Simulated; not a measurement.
**Sn (Fd-3m): all-electron LAPW single point**

A script is to give an all-electron LAPW single point; the system is Sn (Fd-3m).

All numbers are computed with an electronic-structure code, driven from Python. Level of theory: DFT LDA, all-electron LAPW.

### 1 The structure

It takes space group Fd-3m (No. 227, cubic). Conventional cell: a = 6.467 Å, b = 6.467 Å, c = 6.467 Å, α = 90.00°, β = 90.00°, γ = 90.00°. Sn (site symmetry -43m) has 4 Sn at 2.80 Å in its first shell of neighbours.

The script holds or builds the structure itself.

### 2 Script

The input, lapw_sn.py:

```python
# -*- coding: utf-8 -*-
import dft as az
import numpy as np

KGRID = (9, 9, 9)
OCCUPATIONS = "fermi_dirac"
SMEARING_WIDTH = 0.1

xtal = (
    az.Lattice.fcc(6.466686)
    .space_group(227, origin_choice=1)
    .atom("Sn", (0.0, 0.0, 0.5))
    .primitive()
)

calc = (
    xtal.calculation()
    .functional(az.Functional.LDA)
    .kpoints(*KGRID, center="gamma")
    .occupations(OCCUPATIONS, width=SMEARING_WIDTH)
    .pseudopotentials("all_electron", lapw=True)
    .density_of_states(energy_step=0.05)
)
res = calc.run()
rep = res.report

print(f"free energy      {rep['free_energy_ev']:.5f} eV")
print(f"per atom         {rep['free_energy_ev'] / len(res.lattice.sites):.5f} eV")
print(f"SCF iterations   {rep['n_iterations']}  (converged: {rep['converged']})")

dos = res.density_of_states()
energy = np.asarray(dos.energies_ev) - dos.fermi_ev
states, count = np.asarray(dos.spin_summed_g_bin_mean_per_ev), np.asarray(dos.spin_summed_integrated)
g_fermi = float(np.interp(0.0, energy, states))
print(f"g(E_F) = {g_fermi:.3f} states/eV per cell")
gamma = np.pi ** 2 / 3 * 8.617333e-5 ** 2 * g_fermi * 96485.33e3 / len(res.lattice.sites)
print(f"bare Sommerfeld coefficient {gamma:.2f} mJ/(mol of atoms K^2)")
for low, high in ((-10, -6), (-6, -3), (-3, 0), (0, 3)):
    print(f"states between {low} and {high} eV: {np.interp(high, energy, count) - np.interp(low, energy, count):.3f}")

errors = rep["lapw_basis_errors"]
print(f"estimated basis error {1000 * errors['total_ev_per_atom']:.3f} meV/atom, target {1000 * errors['basis_error_target_ev_per_atom']:.3f}")
for sphere in errors["spheres"]:
    print(f"  {sphere['species']:2s} muffin-tin radius {sphere['muffin_tin_radius_ang']:.3f} A, core shells {sphere['core_shells']}")
```

### 3 Launch

Launch:

```sh
python lapw_sn.py
```

The log of the run:

```text
free energy      -335889.81029 eV
per atom         -167944.90515 eV
SCF iterations   8  (converged: True)
g(E_F) = 0.032 states/eV per cell
bare Sommerfeld coefficient 0.04 mJ/(mol of atoms K^2)
states between -10 and -6 eV: 2.889
states between -6 and -3 eV: 1.412
states between -3 and 0 eV: 3.496
states between 0 and 3 eV: 3.127
estimated basis error 0.102 meV/atom, target 0.250
  Sn muffin-tin radius 1.400 A, core shells 6
```

It took 20 s on 1 thread of Arm Neoverse V1, shared host; peak memory 0.43 GiB.

### 4 The run's own record

From the engine's report, whether the script printed it or not:

| item | value |
| --- | --- |
| SCF cycles in all | 8 |
| k-points solved | 35 |
| plane waves | 749 |
| bands | 27 |
| valence electrons | 44 |
| free energy (eV) | -335889.81029 |
| Fermi level (eV) | 9.976 |
| lowest empty less highest filled level on the mesh, by band count (eV) | -0.170 |

### 5 Again, from the shell

Run from a file, the same calculation prints its log.

The input, input.yaml:

```yaml
crystal:
  lattice: { bravais: fcc, a: 6.466686 }
  space_group: 227
  setting: { origin_choice: 1 }
  atoms:
    - { symbol: Sn, position: [0.0, 0.0, 0.5] }
  reduce_to_primitive: true
kpoints:
  mp_grid: { grid: [9, 9, 9], shift: [0.0, 0.0, 0.0] }
hamiltonian:
  xc: lda
  pseudopotentials: { kind: all_electron, lapw: {} }
scf:
  occupations: { method: fermi_dirac, width: 0.1 }
output:
  dos: { de: 0.05 }
```

Launch:

```sh
dft run input.yaml --threads 1 --pin off --max-ram 3072MiB --backend cpu --events-out ev --progress --plain --runs-dir out
```

The log of the run (excerpt; [...] marks lines left out):

```text
Warning: RAYON_NUM_THREADS=1 ignored (pool sized by the plan → 1); use --threads N
crystal.space_group: 227 is read as Fd-3m (origin choice 1): the typed cell holds Sn8 (Sn 8b). Least distances (Å): Sn–Sn 2.800
[...]
LAPW: plane waves up to 8.831 Å⁻¹, error target 2.5e-4 eV per atom; small_component_spin mean_spin; Sn in spheres of 1.400 Å, 22 of its electrons in bands, Dirac shells [] (how accurate: hamiltonian.pseudopotentials.lapw.basis_error, Limitations)
[...]
Pseudopotentials: kind: all_electron
Pseudopotential: Sn, LAPW, valence charge 22, lapw/all_electron/scalar/gaussian/Sn, Koelling and Harmon's equation, gaussian nucleus
Functional definition: SPW92
[...]
Crystal: 2 atoms, lattice volume = 67.606 Å³
Basis set: ecut = 297.13311232999234 eV, 749 PW (Γ), exchange–correlation at level 2
Bands: 27, of which v1, the nominal top of the filled ones, is band 22 counted from 1 (21 counted from 0)
Symmetry: 48 space group operations
Space group: Fd-3m (ITA 227), of the structure as read, at distance tolerance 4.1e-5 Å
k-points: 35 of 729
[...]
SCF iter   1: F=—  HF=-335889.920597 eV  |F-HF|=—  |Δ(HF+E_count)|=         —  Δρ=1.86e-2  dr2=3.04e-1  ethr=6.85e-4  ⟨swp⟩=2.8  Hψ=6093  notcnv=0
[...]
the basis was enlarged: its passes take 323.3 KiB over the memory plan, 1 of 1 planned eigensolver slots
[...]
SCF iter   8: F=-335889.810290 eV  HF=-335889.810290 eV  |F-HF|=9.60e-8  |Δ(HF+E_count)|=   3.90e-7  Δρ=9.45e-6  dr2=3.73e-8  ethr=1.14e-9  ⟨swp⟩=3.0  Hψ=2786  notcnv=0
[...]
SCF converged after 8 iterations
Free energy (F): -335889.810290 eV
[...]
E sigma→0 (E₀):  -335889.806335 eV
Entropy (-TS):   -0.007911 eV (-3.955 meV/atom)
Fermi energy:    9.975696 eV
[...]
--- Band table (eV; the first three rows and the last of 35) ---
[...]
```

Run time: 19 s. Hardware: 1 thread of Arm Neoverse V1, shared host; peak memory 0.35 GiB.

Script and command line differ by 0.000 meV in the energy.

### 6 Outcome

| quantity | value |
| --- | --- |
| free energy | -335889.8103 eV (-167944.9051 eV/atom) |
| gap on the mesh | none |

What this shows: Filled and empty levels meet on the mesh: no gap at this level. All-electron totals depend on functional, relativistic treatment and basis; only differences at equal settings carry meaning. The computed bands are complete only to about 4.9 eV above the Fermi level; beyond that the density of states is undercounted.
